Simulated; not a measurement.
# The series with 85 electrons, At to Ts³²⁺

Aim: how levels and radii change as the nucleus grows at a fixed number of electrons, all in [Hg] 6p5.

Program: a radial shooting solver on a logarithmic mesh, Libxc functionals. Level of theory: scalar-relativistic Kohn-Sham, r2SCAN, spin-unpolarised, spherical densities, finite nucleus. These are calculated values, not measurements, unless marked.

## Step 1: The atom as given

- electrons: 85
- ions: At, Fr²⁺, Ac⁴⁺, Pa⁶⁺, Np⁸⁺, Am¹⁰⁺, Bk¹²⁺, Es¹⁴⁺, Md¹⁶⁺, Lr¹⁸⁺, Db²⁰⁺, Bh²²⁺, Mt²⁴⁺, Rg²⁶⁺, Mc³⁰⁺, Ts³²⁺
- configuration: [Hg] 6p5

The outer shells:

[Hg] 6p5
```
[Hg] core
6p [↑↓][↑↓][↑ ]
```

In the logs a row gives level, spin channel, occupation and eigenvalue; Etot, Ekin, Encl (electron-nucleus), Eh (Hartree) and Exc are energies, all in hartree; err is the last residual, it the number of iterations.

## Step 2: At

The run's settings:

```text
Z 85
configuration [Hg] 6p5
relativity scalar-relativistic
functional r2scan,r2scan
spin unpolarised
nucleus finite rms 5.5391 fm
c 137.035999084
```

The log of the run:

```text
1s      1   2.0000       -3526.90532631
2s      1   2.0000        -640.59494680
2p      1   6.0000        -544.89104966
3s      1   2.0000        -156.77041397
3p      1   6.0000        -129.50749174
3d      1  10.0000        -102.87358353
4s      1   2.0000         -37.20442917
4p      1   6.0000         -28.23972197
4d      1  10.0000         -18.19426294
4f      1  14.0000          -7.22504480
5s      1   2.0000          -6.97548982
5p      1   6.0000          -4.39462168
5d      1  10.0000          -1.49275442
6s      1   2.0000          -0.73349568
6p      1   5.0000          -0.25476771
Etot -22862.661515926753
Ekin 26102.702280080128
Encl -57272.14825288361
Eh 8718.465227505825
Exc -411.6807706290923
err 5.1909030335379574e-06
it 10
```

6p is the highest filled level (-6.933 eV).

Sizes of the orbitals, from the radial functions (bohr):

```
level  occupation  energy (eV)     <r>  outermost maximum (interpolated)  90 % within  nodes
   4p           6      -768.44  0.3880                             0.363        0.561      2
   4d          10      -495.09  0.4062                             0.368        0.603      1
   4f          14      -196.60  0.4179                             0.328        0.657      0
   5s           2      -189.81  0.7911                             0.737         1.12      4
   5p           6      -119.58  0.8961                             0.820         1.28      3
   5d          10      -40.620   1.122                             0.964         1.67      2
   6s           2      -19.959   1.971                              1.72         2.87      5
   6p           5       -6.933   2.618                              2.17         3.91      4
```

Radial density 4πr²ρ:

```
r (bohr)  4πr²ρ (e/bohr)
0.000592           6.917
0.000934           13.39
 0.00147           25.00
 0.00232           44.17
 0.00367           71.66
 0.00579           101.9
 0.00920           119.7
  0.0145           112.3
  0.0229           109.1
  0.0361           148.2
  0.0570           155.1
  0.0900           129.2
   0.142           151.8
   0.224           90.01
   0.353           104.7
   0.558           43.76
   0.887           26.44
    1.40           9.925
    2.21           4.096
    3.48           1.148
    5.49         0.08541
```

## Step 3: Fr²⁺

The run's settings:

```text
Z 87
configuration [Hg] 6p5
relativity scalar-relativistic
functional r2scan,r2scan
spin unpolarised
nucleus finite rms 5.6951 fm
c 137.035999084
```

The log of the run:

```text
1s      1   2.0000       -3728.01969742
2s      1   2.0000        -683.74563958
2p      1   6.0000        -578.18372437
3s      1   2.0000        -169.60786398
3p      1   6.0000        -139.73883399
3d      1  10.0000        -111.46755130
4s      1   2.0000         -41.78172943
4p      1   6.0000         -31.96656627
4d      1  10.0000         -21.26247956
4f      1  14.0000          -9.66402535
5s      1   2.0000          -8.87928258
5p      1   6.0000          -5.98466941
5d      1  10.0000          -2.75541111
6s      1   2.0000          -1.63850346
6p      1   5.0000          -0.99892528
Etot -24250.34537046859
Ekin 27897.258243688884
Encl -60843.33209067273
Eh 9123.61358557505
Exc -427.8851090597914
err 7.269233263700978e-07
it 10
```

Highest occupied level: 6p at -27.182 eV.

## Step 4: Ac⁴⁺

The run's settings:

```text
Z 89
configuration [Hg] 6p5
relativity scalar-relativistic
functional r2scan,r2scan
spin unpolarised
nucleus finite rms 5.6697 fm
c 137.035999084
```

The log of the run:

```text
1s      1   2.0000       -3937.66593939
2s      1   2.0000        -729.30177129
2p      1   6.0000        -612.85323869
3s      1   2.0000        -183.36394947
3p      1   6.0000        -150.62547683
3d      1  10.0000        -120.62603685
4s      1   2.0000         -46.84375858
4p      1   6.0000         -36.09385971
4d      1  10.0000         -24.69864968
4f      1  14.0000         -12.46043139
5s      1   2.0000         -11.09388499
5p      1   6.0000          -7.85302864
5d      1  10.0000          -4.28208641
6s      1   2.0000          -2.75585306
6p      1   5.0000          -1.94436682
Etot -25691.565888673147
Ekin 29793.893527013584
Encl -64563.66710863284
Eh 9522.356590113424
Exc -444.148897167315
err 4.5635972082807125e-06
it 11
```

The top filled level is 6p, -52.909 eV.

## Step 5: Pa⁶⁺

The run's settings:

```text
Z 91
configuration [Hg] 6p5
relativity scalar-relativistic
functional r2scan,r2scan
spin unpolarised
nucleus finite rms 5.6995 fm
c 137.035999084
```

The log of the run:

```text
1s      1   2.0000       -4155.92385478
2s      1   2.0000        -777.30080130
2p      1   6.0000        -648.87659670
3s      1   2.0000        -198.02076905
3p      1   6.0000        -162.13272574
3d      1  10.0000        -130.30922613
4s      1   2.0000         -52.35684475
4p      1   6.0000         -40.58188929
4d      1  10.0000         -28.46133628
4f      1  14.0000         -15.57235547
5s      1   2.0000         -13.58129752
5p      1   6.0000          -9.95936774
5d      1  10.0000          -6.03256219
6s      1   2.0000          -4.05461351
6p      1   5.0000          -3.05894672
Etot -27186.905607060646
Ekin 31795.659322503376
Encl -68440.12987446024
Eh 9918.089093064798
Exc -460.52414816857754
err 3.474024135135958e-06
it 11
```

The top filled level is 6p, -83.238 eV.

## Step 6: Np⁸⁺

The run's settings:

```text
Z 93
configuration [Hg] 6p5
relativity scalar-relativistic
functional r2scan,r2scan
spin unpolarised
nucleus finite rms 5.7436 fm
c 137.035999084
```

The log of the run:

```text
1s      1   2.0000       -4383.20776149
2s      1   2.0000        -827.85777583
2p      1   6.0000        -686.25124272
3s      1   2.0000        -213.59566471
3p      1   6.0000        -174.24744206
3d      1  10.0000        -140.49865308
4s      1   2.0000         -58.31315232
4p      1   6.0000         -45.41301421
4d      1  10.0000         -32.53108856
4f      1  14.0000         -18.97985874
5s      1   2.0000         -16.32701930
5p      1   6.0000         -12.28586633
5d      1  10.0000          -7.98875497
6s      1   2.0000          -5.52267013
6p      1   5.0000          -4.32839967
Etot -28737.805703062637
Ekin 33910.32629739571
Encl -72483.54228799063
Eh 10312.45869203125
Exc -477.04840449897216
err 3.856939079318107e-06
it 11
```

6p is the highest filled level (-117.78 eV).

## Step 7: Am¹⁰⁺

The run's settings:

```text
Z 95
configuration [Hg] 6p5
relativity scalar-relativistic
functional r2scan,r2scan
spin unpolarised
nucleus finite rms 5.9048 fm
c 137.035999084
```

The log of the run:

```text
1s      1   2.0000       -4619.69072253
2s      1   2.0000        -881.05879511
2p      1   6.0000        -724.98431114
3s      1   2.0000        -230.10548117
3p      1   6.0000        -186.96499531
3d      1  10.0000        -151.18401955
4s      1   2.0000         -64.71081305
4p      1   6.0000         -50.57786120
4d      1  10.0000         -36.89657234
4f      1  14.0000         -22.67103312
5s      1   2.0000         -19.32425745
5p      1   6.0000         -14.82281536
5d      1  10.0000         -10.14037802
6s      1   2.0000          -7.15410966
6p      1   5.0000          -5.74478006
Etot -30345.136928549735
Ekin 36142.15540810127
Encl -76699.99479061546
Eh 10706.446224508723
Exc -493.7437705442768
err 4.3680280841299266e-06
it 11
```

The top filled level is 6p, -156.32 eV.

## Step 8: Bk¹²⁺

The run's settings:

```text
Z 97
configuration [Hg] 6p5
relativity scalar-relativistic
functional r2scan,r2scan
spin unpolarised
nucleus finite rms 5.8153 fm
c 137.035999084
```

The log of the run:

```text
1s      1   2.0000       -4866.69532900
2s      1   2.0000        -937.20197337
2p      1   6.0000        -765.08107036
3s      1   2.0000        -247.62090943
3p      1   6.0000        -200.28294573
3d      1  10.0000        -162.35721606
4s      1   2.0000         -71.56577672
4p      1   6.0000         -56.07049031
4d      1  10.0000         -41.54987016
4f      1  14.0000         -26.63743681
5s      1   2.0000         -22.57390966
5p      1   6.0000         -17.56418263
5d      1  10.0000         -12.48067437
6s      1   2.0000          -8.94701094
6p      1   5.0000          -7.30309389
Etot -32012.71891345957
Ekin 38513.96282535986
Encl -81116.9228201212
Eh 11100.901913993104
Exc -510.66083269133276
err 4.726194622764755e-06
it 11
```

6p is the highest filled level (-198.73 eV).

## Step 9: Es¹⁴⁺

The run's settings:

```text
Z 99
configuration [Hg] 6p5
relativity scalar-relativistic
functional r2scan,r2scan
spin unpolarised
nucleus finite rms 5.8505 fm
c 137.035999084
```

The log of the run:

```text
1s      1   2.0000       -5123.87846334
2s      1   2.0000        -996.30396114
2p      1   6.0000        -806.55887470
3s      1   2.0000        -266.14780268
3p      1   6.0000        -214.20423731
3d      1  10.0000        -174.01481490
4s      1   2.0000         -78.87831958
4p      1   6.0000         -61.88838455
4d      1  10.0000         -46.48618870
4f      1  14.0000         -30.87353797
5s      1   2.0000         -26.07463546
5p      1   6.0000         -20.50652419
5d      1  10.0000         -15.00524803
6s      1   2.0000         -10.89999793
6p      1   5.0000          -9.00017026
Etot -33740.201329390664
Ekin 41022.72592202971
Encl -85731.38259664267
Eh 11496.256327108986
Exc -527.8009818867029
err 4.904274366939282e-06
it 11
```

6p is the highest filled level (-244.91 eV).

## Step 10: Md¹⁶⁺

The run's settings:

```text
Z 101
configuration [Hg] 6p5
relativity scalar-relativistic
functional r2scan,r2scan
spin unpolarised
nucleus finite rms 5.8921 fm
c 137.035999084
```

The log of the run:

```text
1s      1   2.0000       -5392.07517596
2s      1   2.0000       -1058.59796795
2p      1   6.0000        -849.43075136
3s      1   2.0000        -285.74510979
3p      1   6.0000        -228.73156689
3d      1  10.0000        -186.15312929
4s      1   2.0000         -86.66452428
4p      1   6.0000         -68.02996216
4d      1  10.0000         -51.70165153
4f      1  14.0000         -35.37478530
5s      1   2.0000         -29.83039193
5p      1   6.0000         -23.64755877
5d      1  10.0000         -17.71081654
6s      1   2.0000         -13.01383441
6p      1   5.0000         -10.83383733
Etot -35530.2577572994
Ekin 43684.56337723092
Encl -90562.63412036457
Eh 11893.010920263305
Exc -545.1979344290503
err 4.9199971636981155e-06
it 11
```

The top filled level is 6p, -294.80 eV.

## Step 11: Lr¹⁸⁺

The run's settings:

```text
Z 103
configuration [Hg] 6p5
relativity scalar-relativistic
functional r2scan,r2scan
spin unpolarised
nucleus finite rms 5.9465 fm
c 137.035999084
```

The log of the run:

```text
1s      1   2.0000       -5671.87270724
2s      1   2.0000       -1124.28466703
2p      1   6.0000        -893.71286719
3s      1   2.0000        -306.46525159
3p      1   6.0000        -243.86938515
3d      1  10.0000        -198.76985244
4s      1   2.0000         -94.93972993
4p      1   6.0000         -74.49494879
4d      1  10.0000         -57.19352726
4f      1  14.0000         -40.13770448
5s      1   2.0000         -33.84581927
5p      1   6.0000         -26.98601792
5d      1  10.0000         -20.59500945
6s      1   2.0000         -15.29000804
6p      1   5.0000         -12.80266853
Etot -37384.98147380936
Ekin 46512.290062212356
Encl -95625.9539900095
Eh 12291.560503519508
Exc -562.8780495317283
err 5.017437707047543e-06
it 11
```

Highest occupied level: 6p at -348.38 eV.

## Step 12: Db²⁰⁺

The run's settings:

```text
Z 105
configuration [Hg] 6p5
relativity scalar-relativistic
functional r2scan,r2scan
spin unpolarised
nucleus finite rms 5.9599 fm
c 137.035999084
```

The log of the run:

```text
1s      1   2.0000       -5964.24266433
2s      1   2.0000       -1193.65090175
2p      1   6.0000        -939.42084866
3s      1   2.0000        -328.38251476
3p      1   6.0000        -259.62255011
3d      1  10.0000        -211.86286549
4s      1   2.0000        -103.72624485
4p      1   6.0000         -81.28371160
4d      1  10.0000         -62.95962692
4f      1  14.0000         -45.15935777
5s      1   2.0000         -38.12819480
5p      1   6.0000         -30.52123379
5d      1  10.0000         -23.65599965
6s      1   2.0000         -17.73122096
6p      1   5.0000         -14.90572639
Etot -39307.5085860546
Ekin 49526.437192625075
Encl -100945.37745234444
Eh 12692.310875831641
Exc -580.8792021668733
err 4.612482791105871e-06
it 11
```

The top filled level is 6p, -405.61 eV.

## Step 13: Bh²²⁺

The run's settings:

```text
Z 107
configuration [Hg] 6p5
relativity scalar-relativistic
functional r2scan,r2scan
spin unpolarised
nucleus finite rms 5.9733 fm
c 137.035999084
```

The log of the run:

```text
1s      1   2.0000       -6269.80885997
2s      1   2.0000       -1266.93118878
2p      1   6.0000        -986.57368003
3s      1   2.0000        -351.55938756
3p      1   6.0000        -275.99745327
3d      1  10.0000        -225.43115251
4s      1   2.0000        -113.04376674
4p      1   6.0000         -88.39753762
4d      1  10.0000         -68.99850097
4f      1  14.0000         -50.43747757
5s      1   2.0000         -42.68460409
5p      1   6.0000         -34.25314352
5d      1  10.0000         -26.89247579
6s      1   2.0000         -20.34043156
6p      1   5.0000         -17.14249329
Etot -41300.13589968914
Ekin 52742.32375947197
Encl -106538.81081292633
Eh 13095.580915525758
Exc -599.2297617605459
err 4.256772581211229e-06
it 11
```

6p is the highest filled level (-466.47 eV).

## Step 14: Mt²⁴⁺

The run's settings:

```text
Z 109
configuration [Hg] 6p5
relativity scalar-relativistic
functional r2scan,r2scan
spin unpolarised
nucleus finite rms 6.0196 fm
c 137.035999084
```

The log of the run:

```text
1s      1   2.0000       -6589.16995136
2s      1   2.0000       -1344.36574406
2p      1   6.0000       -1035.19188021
3s      1   2.0000        -376.06030343
3p      1   6.0000        -293.00137007
3d      1  10.0000        -239.47421609
4s      1   2.0000        -122.91305801
4p      1   6.0000         -95.83832082
4d      1  10.0000         -75.30915428
4f      1  14.0000         -55.97021319
5s      1   2.0000         -47.52283985
5p      1   6.0000         -38.18210808
5d      1  10.0000         -30.30347979
6s      1   2.0000         -23.12106027
6p      1   5.0000         -19.51276225
Etot -43365.14176356618
Ekin 56175.30293439837
Encl -112424.1467273426
Eh 13501.66002407319
Exc -617.9579946951444
err 8.83275062364334e-07
it 12
```

6p is the highest filled level (-530.97 eV).

## Step 15: Rg²⁶⁺

The run's settings:

```text
Z 111
configuration [Hg] 6p5
relativity scalar-relativistic
functional r2scan,r2scan
spin unpolarised
nucleus finite rms 6.0522 fm
c 137.035999084
```

The log of the run:

```text
1s      1   2.0000       -6923.60304092
2s      1   2.0000       -1426.34802007
2p      1   6.0000       -1085.29366969
3s      1   2.0000        -401.98772128
3p      1   6.0000        -310.64116584
3d      1  10.0000        -253.99097489
4s      1   2.0000        -133.36629504
4p      1   6.0000        -103.60803475
4d      1  10.0000         -81.89059434
4f      1  14.0000         -61.75574352
5s      1   2.0000         -52.65449892
5p      1   6.0000         -42.30866212
5d      1  10.0000         -33.88819450
6s      1   2.0000         -26.07806048
6p      1   5.0000         -22.01650893
Etot -45506.63860614738
Ekin 59855.100784012175
Encl -118635.55020794735
Eh 13910.925011178533
Exc -637.1141933907422
err 8.677471888764616e-07
it 12
```

Highest occupied level: 6p at -599.10 eV.

## Step 16: Mc³⁰⁺

The run's settings:

```text
Z 115
configuration [Hg] 6p5
relativity scalar-relativistic
functional r2scan,r2scan
spin unpolarised
nucleus finite rms 6.1036 fm
c 137.035999084
```

The log of the run:

```text
1s      1   2.0000       -7641.98939464
2s      1   2.0000       -1605.46538684
2p      1   6.0000       -1190.03249375
3s      1   2.0000        -458.51873200
3p      1   6.0000        -347.86100377
3d      1  10.0000        -284.44423693
4s      1   2.0000        -156.15213415
4p      1   6.0000        -120.14487392
4d      1  10.0000         -95.86370647
4f      1  14.0000         -74.07950405
5s      1   2.0000         -63.84617941
5p      1   6.0000         -51.15827549
5d      1  10.0000         -41.57669740
6s      1   2.0000         -32.54271928
6p      1   5.0000         -27.42539950
Etot -50033.82913860175
Ekin 68067.0042092089
Encl -132164.26691450103
Eh 14740.331571936196
Exc -676.8980052458219
err 8.960875180859207e-07
it 12
```

The top filled level is 6p, -746.28 eV.

## Step 17: Ts³²⁺

The run's settings:

```text
Z 117
configuration [Hg] 6p5
relativity scalar-relativistic
functional r2scan,r2scan
spin unpolarised
nucleus finite rms 6.1289 fm
c 137.035999084
```

The log of the run:

```text
1s      1   2.0000       -8028.42469734
2s      1   2.0000       -1703.47446090
2p      1   6.0000       -1244.71379032
3s      1   2.0000        -489.35051825
3p      1   6.0000        -367.45865703
3d      1  10.0000        -300.38044074
4s      1   2.0000        -168.55821967
4p      1   6.0000        -128.91813475
4d      1  10.0000        -103.25475895
4f      1  14.0000         -80.61528326
5s      1   2.0000         -69.93411659
5p      1   6.0000         -55.88373812
5d      1  10.0000         -45.67982791
6s      1   2.0000         -36.06301729
6p      1   5.0000         -30.33141173
Etot -52427.94336816362
Ekin 72666.23581088574
Encl -139557.7045242388
Eh 15161.161586782793
Exc -697.6362415933582
err 9.348628875058293e-07
it 12
```

6p is the highest filled level (-825.36 eV).

## Step 18: What came out

```
  ion  E (hartree)  ε(5s) (eV)  ε(5p) (eV)  ε(5d) (eV)  ε(6s) (eV)  ε(6p) (eV)  <r>(6p) (bohr)
   At  -22862.6615     -189.81     -119.58     -40.620     -19.959      -6.933           2.618
 Fr²⁺  -24250.3454     -241.62     -162.85     -74.979     -44.586     -27.182           2.142
 Ac⁴⁺  -25691.5659     -301.88     -213.69     -116.52     -74.991     -52.909           1.868
 Pa⁶⁺  -27186.9056     -369.57     -271.01     -164.15     -110.33     -83.238           1.676
 Np⁸⁺  -28737.8057     -444.28     -334.32     -217.39     -150.28     -117.78           1.530
Am¹⁰⁺  -30345.1369     -525.84     -403.35     -275.93     -194.67     -156.32           1.413
Bk¹²⁺  -32012.7189     -614.27     -477.95     -339.62     -243.46     -198.73           1.316
Es¹⁴⁺  -33740.2013     -709.53     -558.01     -408.31     -296.60     -244.91           1.233
Md¹⁶⁺  -35530.2578     -811.73     -643.48     -481.94     -354.12     -294.80           1.162
Lr¹⁸⁺  -37384.9815     -920.99     -734.33     -560.42     -416.06     -348.38           1.099
Db²⁰⁺  -39307.5086     -1037.5     -830.53     -643.71     -482.49     -405.61           1.044
Bh²²⁺  -41300.1359     -1161.5     -932.08     -731.78     -553.49     -466.47          0.9941
Mt²⁴⁺  -43365.1418     -1293.2     -1039.0     -824.60     -629.16     -530.97          0.9493
Rg²⁶⁺  -45506.6386     -1432.8     -1151.3     -922.14     -709.62     -599.10          0.9086
Mc³⁰⁺  -50033.8291     -1737.3     -1392.1     -1131.4     -885.53     -746.28          0.8372
Ts³²⁺  -52427.9434     -1903.0     -1520.7     -1243.0     -981.32     -825.36          0.8057
```

In words: Between At and Ts³²⁺, 6p binds 119 times more strongly and its mean radius falls by a factor 3.25. The order of these tabulated levels, which need not hold every outer shell, does not change along the series. The configuration is held, so it need not be the ground state of every ion.

Run times: 16 timed runs behind this took 0.13 to 0.16 s of wall time each (median 0.14 s), on one thread (processor not recorded).
